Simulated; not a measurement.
# CsK2SbF6: the cost of one run

Program: an electronic-structure code. These are calculated values, not measurements.

## (1) The structure to begin with

Symmetry: Fm-3m, No. 225, cubic system. Conventional cell: a = 9.988 Å, b = 9.988 Å, c = 9.988 Å, α = 90.00°, β = 90.00°, γ = 90.00°. K (site symmetry -43m) has 12 F at 3.54 Å as nearest neighbours. Around Cs (site symmetry m-3m) lie 6 F at 2.80 Å. Around Sb (site symmetry m-3m) lie 6 F at 2.20 Å. Around F (site symmetry 4mm) lie 1 Sb at 2.20 Å and 1 Cs at 2.80 Å.

Coordinates:

```xyz
10
Lattice="0.0000 4.9942 4.9942 4.9942 0.0000 4.9942 4.9942 4.9942 0.0000" Properties=species:S:1:pos:R:3 pbc="T T T"
K     7.4913    7.4913    7.4913
K     2.4971    2.4971    2.4971
Cs    4.9942    4.9942    4.9942
Sb    0.0000    0.0000    0.0000
F     2.1986    4.9942    4.9942
F     4.9942    4.9942    2.1986
F     7.7899    4.9942    4.9942
F     4.9942    2.1986    4.9942
F     4.9942    7.7899    4.9942
F     4.9942    4.9942    7.7899
```

The structure comes from the Materials Project (structure only).

## (2) Functional and cell changed: LDA

Against the listed cell: strain xx, yy, zz, yz, xz, xy = -2.5, -2.5, -2.5, +0.0, +0.0, +0.0 %.

File input.yaml:

```yaml
crystal:
  lattice:
    - [0.0, 4.8718067903, 4.8718067903]
    - [4.8718067903, 0.0, 4.8718067903]
    - [4.8718067903, 4.8718067903, 0.0]
  atoms:
    - { symbol: K, position: [0.75, 0.75, 0.75] }
    - { symbol: K, position: [0.25, 0.25, 0.25] }
    - { symbol: Cs, position: [0.5, 0.5, 0.5] }
    - { symbol: Sb, position: [0.0, 0.0, 0.0] }
    - { symbol: F, position: [0.77989, 0.22011, 0.22011] }
    - { symbol: F, position: [0.22011, 0.22011, 0.77989] }
    - { symbol: F, position: [0.22011, 0.77989, 0.77989] }
    - { symbol: F, position: [0.22011, 0.77989, 0.22011] }
    - { symbol: F, position: [0.77989, 0.22011, 0.77989] }
    - { symbol: F, position: [0.77989, 0.77989, 0.22011] }
basis:
  ecutwfc: 420
kpoints:
  mp_grid: { grid: [4, 4, 4] }
hamiltonian:
  xc: lda
scf:
  occupations: { method: gaussian, width: 0.02 }
output:
  forces: true
  stress: true
  eigenvalues: true
  populations: true
```

Started as:

```console
> dft run input.yaml --threads 2 --pin off --max-ram 2662MiB --backend cpu --events-out ev --progress --plain --runs-dir out
```

Q: Estimate wall time and peak memory on 2 threads of an x86-64 CPU, shared host.

About 7.5 s, with a peak of 0.54 GiB.
